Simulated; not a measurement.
# Ti2O3: biaxial against axial strain

This session takes Ti2O3 and sets out to map the energy over biaxial and axial strain.

Program: an electronic-structure code. Level of theory: DFT r2SCAN, scalar-relativistic, plane waves, PAW. These are calculated values, not measurements.

1 further run of the same task is left out (set aside as unsound or not needed). Runs told in other sessions of the task aren't counted.

### Step 1. The structure to begin with

It takes space group P2_1/m (No. 11, monoclinic). The conventional cell has a = 5.157 Å, b = 3.008 Å, c = 7.227 Å, α = 90.00°, β = 101.90°, γ = 90.00°. Around Ti (site symmetry m) lie 6 O at 1.92 to 2.16 Å. Ti (site symmetry m) has 6 O at 2.03 to 2.11 Å in its first shell of neighbours. Around O (site symmetry m) lie 5 Ti at 2.08 to 2.16 Å. O (site symmetry m) has 3 Ti at 1.92 to 2.03 Å in its first shell of neighbours. Around O (site symmetry m) lie 4 Ti at 2.00 to 2.06 Å.

Structure file:

```
CELL_PARAMETERS angstrom
5.15659 0.00000 -0.00639
0.00000 3.00781 0.00000
-1.48160 0.00000 7.07395
ATOMIC_POSITIONS crystal
Ti 0.15846 0.25000 0.66014
Ti 0.26802 0.25000 0.02297
Ti 0.73198 0.75000 0.97703
Ti 0.84154 0.75000 0.33986
O 0.05865 0.75000 0.84858
O 0.21019 0.75000 0.50641
O 0.51636 0.25000 0.83307
O 0.48364 0.75000 0.16693
O 0.78981 0.25000 0.49359
O 0.94135 0.25000 0.15142
```

It goes back to an entry of the Materials Project, which need not be the stable form.

This cell was relaxed beforehand with the same method: volume 10.97 Å³/atom, gap on the mesh 0.37 eV.

### Step 2. Zero of energy

Reference values: F = -13443.9525 eV; pressure 0.00 GPa; largest force 0.003 eV/Å; gap on the mesh 0.37 eV. It was computed beforehand with the settings of the runs below.

### Step 3. Setting up biaxial against axial strain

The cell is strained by p along both x and y and by q along z, with fractional coordinates fixed.

### Step 4. Point p = -0.050, q = -0.050

Contents of input.yaml:

```yaml
crystal:
  lattice:
    - [4.8987651881, 0.0, -0.0060722628]
    - [0.0, 2.8574240873, 0.0]
    - [-1.4075233664, 0.0, 6.720252905]
  atoms:
    - { symbol: Ti, position: [0.1584604163, 0.25, 0.660141765] }
    - { symbol: Ti, position: [0.2680205332, 0.25, 0.0229670241] }
    - { symbol: Ti, position: [0.7319794668, 0.75, 0.9770329759] }
    - { symbol: Ti, position: [0.8415395837, 0.75, 0.339858235] }
    - { symbol: O, position: [0.0586514813, 0.75, 0.8485841424] }
    - { symbol: O, position: [0.2101914214, 0.75, 0.5064146484] }
    - { symbol: O, position: [0.5163637872, 0.25, 0.8330665576] }
    - { symbol: O, position: [0.4836362128, 0.75, 0.1669334424] }
    - { symbol: O, position: [0.7898085786, 0.25, 0.4935853516] }
    - { symbol: O, position: [0.9413485187, 0.25, 0.1514158576] }
basis:
  ecutwfc: 500
kpoints:
  mp_grid: { grid: [8, 12, 6] }
hamiltonian:
  xc: r2scan
scf:
  occupations: { method: gaussian, width: 0.03 }
output:
  forces: true
  stress: true
  eigenvalues: true
```

On the command line:

```
$ dft run input.yaml --threads 2 --pin off --max-ram 5120MiB --backend cpu --events-out ev --progress --plain --runs-dir out
```

Log, cut to the lines that bear on the results:

```text
Warning: RAYON_NUM_THREADS=2 ignored (pool sized by the plan → 2); use --threads N
[...]
Pseudopotentials: kind: paw
Pseudopotential: Ti, paw, valence charge 12, recommended cutoff 500 eV (meta_gga), Ti.paw
Pseudopotential: O, paw, valence charge 6, recommended cutoff 500 eV (meta_gga), O.paw
Functional definition: r2SCAN
[...]
Crystal: 10 atoms, lattice volume = 94.045 Å³
Basis set: ecut = 500 eV, 2397 PW (Γ), exchange–correlation on 144×96×216 points (64 copies of the dense FFT grid, shifted against one another)
Bands: 52, of which v1, the nominal top of the filled ones, is band 42 counted from 1 (41 counted from 0)
Symmetry: 4 space group operations
Space group: P21/m (ITA 11), of the structure as read, at distance tolerance 4.5e-5 Å
k-points: 182 of 576
[...]
SCF iter   1: F=—  HF=-13441.555310 eV  |F-HF|=—  |Δ(HF+E_count)|=         —  Δρ=2.61e-2  dr2=6.48e-1  dr2_τ=8.46e-1  ethr=1.77e-3  ⟨swp⟩=6.6  Hψ=37148  notcnv=0
[...]
SCF iter   9: F=-13441.945835 eV  HF=-13441.945835 eV  |F-HF|=3.12e-8  |Δ(HF+E_count)|=   1.15e-7  Δρ=1.02e-5  dr2=7.29e-8  dr2_τ=1.02e-8  ethr=1.19e-10  ⟨swp⟩=11.2  Hψ=47683  notcnv=0
[...]
SCF converged after 9 iterations
Free energy (F): -13441.945835 eV
[...]
E sigma→0 (E₀):  -13441.945835 eV
Fermi energy:    15.219785 eV
[...]
--- Forces (eV/Å), atoms counted from 1 ---
  atom   1  Ti    -0.30439142     0.00000000     0.89005907
  atom   2  Ti    -0.47117940    -0.00000000     0.61372215
  atom   3  Ti     0.47117940     0.00000000    -0.61372215
  atom   4  Ti     0.30439142    -0.00000000    -0.89005907
  atom   5  O     -0.39771899    -0.00000000    -0.86107175
  atom   6  O      2.45397822    -0.00000000    -1.59547559
  atom   7  O      0.91007701    -0.00000000    -1.63553950
  atom   8  O     -0.91007701     0.00000000     1.63553950
[...]
--- Stress (GPa, compression-positive) ---
       42.173165      -0.000000       3.956589
       -0.000000      49.804799      -0.000000
        3.956588      -0.000000      49.024596
  P = ⅓ Tr σ = 47.0009 GPa (470.009 kbar)
--- Band table (eV; the first three rows and the last of 182) ---
[...]
```

Wall time 40 s (2 threads of Intel Xeon 6975P-C (Granite Rapids), shared host); peak memory 1.2 GiB.

### Step 5. p = -0.050, q = 0.000

input.yaml, as its differences from that of step 4:

```diff
@@ -2,5 +2,5 @@
   lattice:
-    - [4.8987651881, 0.0, -0.0060722628]
+    - [4.8987651881, 0.0, -0.0063918556]
     - [0.0, 2.8574240873, 0.0]
-    - [-1.4075233664, 0.0, 6.720252905]
+    - [-1.4075233664, 0.0, 7.0739504263]
   atoms:
```

On the command line:

```
$ dft run input.yaml --threads 2 --pin off --max-ram 5120MiB --backend cpu --events-out ev --progress --plain --runs-dir out
```

Log, cut to the lines that bear on the results:

```text
[...]
SCF converged after 11 iterations
Free energy (F): -13443.041400 eV
[...]
E sigma→0 (E₀):  -13443.041400 eV
Entropy (-TS):   -0.000000 eV (-0.000 meV/atom)
Fermi energy:    14.288773 eV
[...]
--- Forces (eV/Å), atoms counted from 1 ---
  atom   1  Ti    -0.16012154    -0.00000000     0.87371153
  atom   2  Ti    -0.19030664     0.00000000    -0.15668783
  atom   3  Ti     0.19030664    -0.00000000     0.15668783
  atom   4  Ti     0.16012154     0.00000000    -0.87371153
  atom   5  O     -0.12672377     0.00000000    -0.87414469
  atom   6  O      1.67122831     0.00000000    -0.84131747
  atom   7  O      0.38291327     0.00000000    -1.18493526
  atom   8  O     -0.38291327    -0.00000000     1.18493526
[...]
--- Stress (GPa, compression-positive) ---
       26.409538      -0.000000       1.886870
       -0.000000      32.901200      -0.000000
        1.886868      -0.000000      22.923828
  P = ⅓ Tr σ = 27.4115 GPa (274.115 kbar)
--- Band table (eV; the first three rows and the last of 182) ---
[...]
```

Run time: 34 s. Hardware: 2 threads of Intel Xeon 6975P-C (Granite Rapids), shared host; peak memory 1.2 GiB.

### Step 6. Point p = -0.050, q = 0.050

input.yaml, as its differences from that of step 5:

```diff
@@ -2,5 +2,5 @@
   lattice:
-    - [4.8987651881, 0.0, -0.0063918556]
+    - [4.8987651881, 0.0, -0.0067114484]
     - [0.0, 2.8574240873, 0.0]
-    - [-1.4075233664, 0.0, 7.0739504263]
+    - [-1.4075233664, 0.0, 7.4276479476]
   atoms:
```

On the command line:

```
$ dft run input.yaml --threads 2 --pin off --max-ram 5120MiB --backend cpu --events-out ev --progress --plain --runs-dir out
```

Log, cut to the lines that bear on the results:

```text
[...]
SCF converged after 8 iterations
Free energy (F): -13443.419455 eV
[...]
E sigma→0 (E₀):  -13443.418776 eV
Entropy (-TS):   -0.001358 eV (-0.136 meV/atom)
Fermi energy:    13.352394 eV
[...]
--- Forces (eV/Å), atoms counted from 1 ---
  atom   1  Ti    -0.04566421    -0.00000000     0.49062093
  atom   2  Ti    -0.06923928     0.00000000    -0.53785533
  atom   3  Ti     0.06923928    -0.00000000     0.53785533
  atom   4  Ti     0.04566421     0.00000000    -0.49062093
  atom   5  O      0.06364519     0.00000000    -0.81158205
  atom   6  O      1.04346326     0.00000000    -0.15078781
  atom   7  O     -0.07150040     0.00000000    -0.70431757
  atom   8  O      0.07150040    -0.00000000     0.70431757
[...]
--- Stress (GPa, compression-positive) ---
       14.078777       0.000000       0.414954
        0.000000      19.507436       0.000000
        0.414962       0.000000       2.371500
  P = ⅓ Tr σ = 11.9859 GPa (119.859 kbar)
--- Band table (eV; the first three rows and the last of 182) ---
[...]
```

It took 31 s on 2 threads of Intel Xeon 6975P-C (Granite Rapids), shared host; peak memory 1.2 GiB.

### Step 7. p = 0.000, q = -0.050

input.yaml, as its differences from that of step 6:

```diff
@@ -2,5 +2,5 @@
   lattice:
-    - [4.8987651881, 0.0, -0.0067114484]
-    - [0.0, 2.8574240873, 0.0]
-    - [-1.4075233664, 0.0, 7.4276479476]
+    - [5.1565949348, 0.0, -0.0060722628]
+    - [0.0, 3.0078148287, 0.0]
+    - [-1.4816035436, 0.0, 6.720252905]
   atoms:
```

On the command line:

```
$ dft run input.yaml --threads 2 --pin off --max-ram 5120MiB --backend cpu --events-out ev --progress --plain --runs-dir out
```

Log, cut to the lines that bear on the results:

```text
[...]
SCF converged after 11 iterations
Free energy (F): -13443.624962 eV
[...]
E sigma→0 (E₀):  -13443.624962 eV
Fermi energy:    13.183299 eV
[...]
--- Forces (eV/Å), atoms counted from 1 ---
  atom   1  Ti    -0.08125302     0.00000000    -0.20843185
  atom   2  Ti    -0.25036222     0.00000000     0.77866089
  atom   3  Ti     0.25036222     0.00000000    -0.77866089
  atom   4  Ti     0.08125302     0.00000000     0.20843185
  atom   5  O     -0.18847824     0.00000000     0.05101056
  atom   6  O      0.53838577     0.00000000    -0.60720119
  atom   7  O      0.32468754     0.00000000    -0.30835912
  atom   8  O     -0.32468754     0.00000000     0.30835912
[...]
--- Stress (GPa, compression-positive) ---
        9.557950       0.000000       1.389867
        0.000000      10.012420       0.000000
        1.389861       0.000000      20.025305
  P = ⅓ Tr σ = 13.1986 GPa (131.986 kbar)
--- Band table (eV; the first three rows and the last of 182) ---
[...]
```

It took 38 s on 2 threads of Intel Xeon 6975P-C (Granite Rapids), shared host; peak memory 1.2 GiB.

### Step 8. Point p = 0.000, q = 0.050

input.yaml, as its differences from that of step 7:

```diff
@@ -2,5 +2,5 @@
   lattice:
-    - [5.1565949348, 0.0, -0.0060722628]
+    - [5.1565949348, 0.0, -0.0067114484]
     - [0.0, 3.0078148287, 0.0]
-    - [-1.4816035436, 0.0, 6.720252905]
+    - [-1.4816035436, 0.0, 7.4276479476]
   atoms:
```

On the command line:

```
$ dft run input.yaml --threads 2 --pin off --max-ram 5120MiB --backend cpu --events-out ev --progress --plain --runs-dir out
```

Log, cut to the lines that bear on the results:

```text
[...]
SCF converged after 10 iterations
Free energy (F): -13443.677342 eV
[...]
E sigma→0 (E₀):  -13443.677342 eV
Entropy (-TS):   -0.000000 eV (-0.000 meV/atom)
Fermi energy:    11.663084 eV
[...]
--- Forces (eV/Å), atoms counted from 1 ---
  atom   1  Ti     0.11251317     0.00000000    -0.13512570
  atom   2  Ti     0.18950518    -0.00000000    -0.37638377
  atom   3  Ti    -0.18950518     0.00000000     0.37638377
  atom   4  Ti    -0.11251317    -0.00000000     0.13512570
  atom   5  O      0.13893629    -0.00000000     0.00155468
  atom   6  O     -0.42885702    -0.00000000     0.57082035
  atom   7  O     -0.29141763    -0.00000000     0.30912065
  atom   8  O      0.29141763     0.00000000    -0.30912065
[...]
--- Stress (GPa, compression-positive) ---
       -7.302604      -0.000000      -1.113956
       -0.000000      -7.680202      -0.000000
       -1.113956      -0.000000     -15.429505
  P = ⅓ Tr σ = -10.1374 GPa (-101.374 kbar)
--- Band table (eV; the first three rows and the last of 182) ---
[...]
```

Run time: 38 s. Hardware: 2 threads of Intel Xeon 6975P-C (Granite Rapids), shared host; peak memory 1.3 GiB.

### Step 9. Point p = 0.050, q = -0.050

input.yaml, as its differences from that of step 8:

```diff
@@ -2,5 +2,5 @@
   lattice:
-    - [5.1565949348, 0.0, -0.0067114484]
-    - [0.0, 3.0078148287, 0.0]
-    - [-1.4816035436, 0.0, 7.4276479476]
+    - [5.4144246815, 0.0, -0.0060722628]
+    - [0.0, 3.1582055701, 0.0]
+    - [-1.5556837208, 0.0, 6.720252905]
   atoms:
```

On the command line:

```
$ dft run input.yaml --threads 2 --pin off --max-ram 5120MiB --backend cpu --events-out ev --progress --plain --runs-dir out
```

Log, cut to the lines that bear on the results:

```text
[...]
SCF converged after 10 iterations
Free energy (F): -13443.425199 eV
[...]
E sigma→0 (E₀):  -13443.425199 eV
Fermi energy:    11.360141 eV
[...]
--- Forces (eV/Å), atoms counted from 1 ---
  atom   1  Ti     0.13761005     0.00000000    -1.01046389
  atom   2  Ti    -0.04995434    -0.00000000     0.84762794
  atom   3  Ti     0.04995434     0.00000000    -0.84762794
  atom   4  Ti    -0.13761005    -0.00000000     1.01046389
  atom   5  O      0.02287578    -0.00000000     0.65980372
  atom   6  O     -0.91744947    -0.00000000     0.05652524
  atom   7  O     -0.24844913    -0.00000000     0.59853104
  atom   8  O      0.24844913     0.00000000    -0.59853104
[...]
--- Stress (GPa, compression-positive) ---
      -12.020162       0.000000      -0.318053
        0.000000     -15.727979       0.000000
       -0.318062       0.000000       3.066997
  P = ⅓ Tr σ = -8.2270 GPa (-82.270 kbar)
--- Band table (eV; the first three rows and the last of 182) ---
[...]
```

Wall time 37 s (2 threads of Intel Xeon 6975P-C (Granite Rapids), shared host); peak memory 1.3 GiB.

### Step 10. At p = 0.050, q = 0.000

input.yaml, as its differences from that of step 9:

```diff
@@ -2,5 +2,5 @@
   lattice:
-    - [5.4144246815, 0.0, -0.0060722628]
+    - [5.4144246815, 0.0, -0.0063918556]
     - [0.0, 3.1582055701, 0.0]
-    - [-1.5556837208, 0.0, 6.720252905]
+    - [-1.5556837208, 0.0, 7.0739504263]
   atoms:
```

On the command line:

```
$ dft run input.yaml --threads 2 --pin off --max-ram 5120MiB --backend cpu --events-out ev --progress --plain --runs-dir out
```

Log, cut to the lines that bear on the results:

```text
[...]
SCF converged after 10 iterations
Free energy (F): -13443.225763 eV
[...]
E sigma→0 (E₀):  -13443.225763 eV
Fermi energy:    10.717122 eV
[...]
--- Forces (eV/Å), atoms counted from 1 ---
  atom   1  Ti     0.15491585     0.00000000    -0.63198468
  atom   2  Ti     0.12830869    -0.00000000     0.03362055
  atom   3  Ti    -0.12830869     0.00000000    -0.03362055
  atom   4  Ti    -0.15491585    -0.00000000     0.63198468
  atom   5  O      0.12926232    -0.00000000     0.59542522
  atom   6  O     -1.26869651    -0.00000000     0.56087193
  atom   7  O     -0.38929981    -0.00000000     0.83160820
  atom   8  O      0.38929981     0.00000000    -0.83160820
[...]
--- Stress (GPa, compression-positive) ---
      -17.224082       0.000000      -1.227958
        0.000000     -21.036325       0.000000
       -1.227961       0.000000     -12.862400
  P = ⅓ Tr σ = -17.0409 GPa (-170.409 kbar)
--- Band table (eV; the first three rows and the last of 182) ---
[...]
```

Wall time 43 s (2 threads of Intel Xeon 6975P-C (Granite Rapids), shared host); peak memory 1.3 GiB.

### Step 11. p = 0.050, q = 0.050

input.yaml, as its differences from that of step 10:

```diff
@@ -2,5 +2,5 @@
   lattice:
-    - [5.4144246815, 0.0, -0.0063918556]
+    - [5.4144246815, 0.0, -0.0067114484]
     - [0.0, 3.1582055701, 0.0]
-    - [-1.5556837208, 0.0, 7.0739504263]
+    - [-1.5556837208, 0.0, 7.4276479476]
   atoms:
@@ -28 +28,5 @@
   eigenvalues: true
+  write_density: true
+  write_potential: true
+  elf: true
+  volumetric_format: npy
```

On the command line:

```
$ dft run input.yaml --threads 2 --pin off --max-ram 5120MiB --backend cpu --events-out ev --progress --plain --runs-dir out
```

Log, cut to the lines that bear on the results:

```text
Warning: RAYON_NUM_THREADS=2 ignored (pool sized by the plan → 2); use --threads N
[...]
Pseudopotentials: kind: paw
Pseudopotential: Ti, paw, valence charge 12, recommended cutoff 500 eV (meta_gga), Ti.paw
Pseudopotential: O, paw, valence charge 6, recommended cutoff 500 eV (meta_gga), O.paw
Functional definition: r2SCAN
[...]
Crystal: 10 atoms, lattice volume = 126.979 Å³
Basis set: ecut = 500 eV, 3205 PW (Γ), exchange–correlation on 160×96×240 points (64 copies of the dense FFT grid, shifted against one another)
Bands: 52, of which v1, the nominal top of the filled ones, is band 42 counted from 1 (41 counted from 0)
Symmetry: 4 space group operations
Space group: P21/m (ITA 11), of the structure as read, at distance tolerance 5.0e-5 Å
k-points: 182 of 576
[...]
SCF converged after 11 iterations
Free energy (F): -13442.504786 eV
[...]
E sigma→0 (E₀):  -13442.504786 eV
Fermi energy:    10.091958 eV
[...]
--- Forces (eV/Å), atoms counted from 1 ---
  atom   1  Ti     0.21304999     0.00000000    -0.61134941
  atom   2  Ti     0.30037208     0.00000000    -0.36152039
  atom   3  Ti    -0.30037208     0.00000000     0.36152039
  atom   4  Ti    -0.21304999     0.00000000     0.61134941
  atom   5  O      0.21777097     0.00000000     0.56789001
  atom   6  O     -1.53618341     0.00000000     1.02931135
  atom   7  O     -0.54179125     0.00000000     1.04535754
  atom   8  O      0.54179125     0.00000000    -1.04535754
[...]
--- Stress (GPa, compression-positive) ---
      -21.064987       0.000000      -1.958586
        0.000000     -24.935112       0.000000
       -1.958581       0.000000     -24.772211
  P = ⅓ Tr σ = -23.5908 GPa (-235.908 kbar)
--- Band table (eV; the first three rows and the last of 182) ---
[...]
```

Wall time 56 s (2 threads of Intel Xeon 6975P-C (Granite Rapids), shared host); peak memory 1.4 GiB.

Density in a lattice plane of the grid's cell (edges 5.41 and 7.59 Å, at 0.250 of the third edge), which holds Ti and O.

Ten even steps from '0' (0.01 e/Å³) to '9' (9.74 e/Å³):
```
000244100000000000
000000001221000000
000000013663000000
000000014641000000
001220001110000000
026862000000000000
049972000000000000
026630000000000000
001000000000013310
000000000000147620
000000000000135310
000000000000011000
000000000000000000
000000000000000000
100000000000000001
310000000000000134
510000000000000257
200024310000000144
000379720000000000
000499620000000000
```
Columns run along the first of these edges and rows up along the second, over one cell in 18 and 20 even steps from the bottom left corner. Atoms in the plane (fractional): Ti at (0.16, 0.66), Ti at (0.27, 0.02), O at (0.52, 0.83), O at (0.79, 0.49), O at (0.94, 0.15).

ELF in the same plane.

Ten even steps from ' ' (0.00) to '@' (0.85):
```
    ::**%%##==..--####**==::......  
    ..--++--..++%%@@@@@@%%==..      
  ..::====--==%%%%==++@@@@**..      
    ..==--::==@@%%**%%@@%%==        
  ..++##**--::##@@@@@@%%++..        
..**++--++##::--####**--            
==##::  ++##::  ::::      ::==++--..
::**####**::          ..++%%@@@@%%--
..::**++..          ..**@@@@@@@@@@##
--                  --%%@@%%--++@@%%
::                  ==%%@@@@##%%@@##
..                  ::**%%@@@@%%**--
                      ::==++++--::..
++==::                  ........::==
@@%%**--                    ::++%%@@
@@@@%%--    ..            ..**@@@@%%
##@@##....====..          --##@@**--
@@%%::::**%%%%++..        --%%@@%%%%
##--::##==..++##::        ::**%%@@%%
..  ==##::..****....--::....::==++==
```
Columns run along the first of these edges and rows up along the second, over one cell in 18 and 20 even steps from the bottom left corner. Atoms in the plane (fractional): Ti at (0.16, 0.66), Ti at (0.27, 0.02), O at (0.52, 0.83), O at (0.79, 0.49), O at (0.94, 0.15).

Both are smooth fields of the valence electrons: close to the nuclei they are not physical.

Outside the cores ELF peaks at 0.86 beside O, off the lines to its neighbours, 0.7 Å from O; 0.85 in the shell around O, 0.6 Å from O.

### Step 12. p = -0.050, q = -0.025

input.yaml, as its differences from that of step 11:

```diff
@@ -2,5 +2,5 @@
   lattice:
-    - [5.4144246815, 0.0, -0.0067114484]
-    - [0.0, 3.1582055701, 0.0]
-    - [-1.5556837208, 0.0, 7.4276479476]
+    - [4.8987651881, 0.0, -0.0062320592]
+    - [0.0, 2.8574240873, 0.0]
+    - [-1.4075233664, 0.0, 6.8971016656]
   atoms:
@@ -28,5 +28 @@
   eigenvalues: true
-  write_density: true
-  write_potential: true
-  elf: true
-  volumetric_format: npy
```

On the command line:

```
$ dft run input.yaml --threads 2 --pin off --max-ram 5120MiB --backend cpu --events-out ev --progress --plain --runs-dir out
```

Log, cut to the lines that bear on the results:

```text
Warning: RAYON_NUM_THREADS=2 ignored (pool sized by the plan → 2); use --threads N
[...]
Pseudopotentials: kind: paw
Pseudopotential: Ti, paw, valence charge 12, recommended cutoff 500 eV (meta_gga), Ti.paw
Pseudopotential: O, paw, valence charge 6, recommended cutoff 500 eV (meta_gga), O.paw
Functional definition: r2SCAN
[...]
Crystal: 10 atoms, lattice volume = 96.520 Å³
Basis set: ecut = 500 eV, 2435 PW (Γ), exchange–correlation on 144×96×216 points (64 copies of the dense FFT grid, shifted against one another)
Bands: 52, of which v1, the nominal top of the filled ones, is band 42 counted from 1 (41 counted from 0)
Symmetry: 4 space group operations
Space group: P21/m (ITA 11), of the structure as read, at distance tolerance 4.6e-5 Å
k-points: 182 of 576
[...]
SCF converged after 10 iterations
Free energy (F): -13442.594250 eV
[...]
E sigma→0 (E₀):  -13442.594250 eV
Fermi energy:    14.760923 eV
[...]
--- Forces (eV/Å), atoms counted from 1 ---
  atom   1  Ti    -0.23370331    -0.00000000     0.93443834
  atom   2  Ti    -0.31676892    -0.00000000     0.16980700
  atom   3  Ti     0.31676892     0.00000000    -0.16980700
  atom   4  Ti     0.23370331     0.00000000    -0.93443834
  atom   5  O     -0.25161779     0.00000000    -0.87827844
  atom   6  O      2.04265231     0.00000000    -1.21361100
  atom   7  O      0.63502552     0.00000000    -1.41331636
  atom   8  O     -0.63502552    -0.00000000     1.41331636
[...]
--- Stress (GPa, compression-positive) ---
       33.802224      -0.000000       2.864238
       -0.000000      40.853792      -0.000000
        2.864232      -0.000000      35.207541
  P = ⅓ Tr σ = 36.6212 GPa (366.212 kbar)
--- Band table (eV; the first three rows and the last of 182) ---
[...]
```

Wall time 30 s (2 threads of Intel Xeon 6975P-C (Granite Rapids), shared host); peak memory 1.2 GiB.

(Part 1 of 2 ends here.)
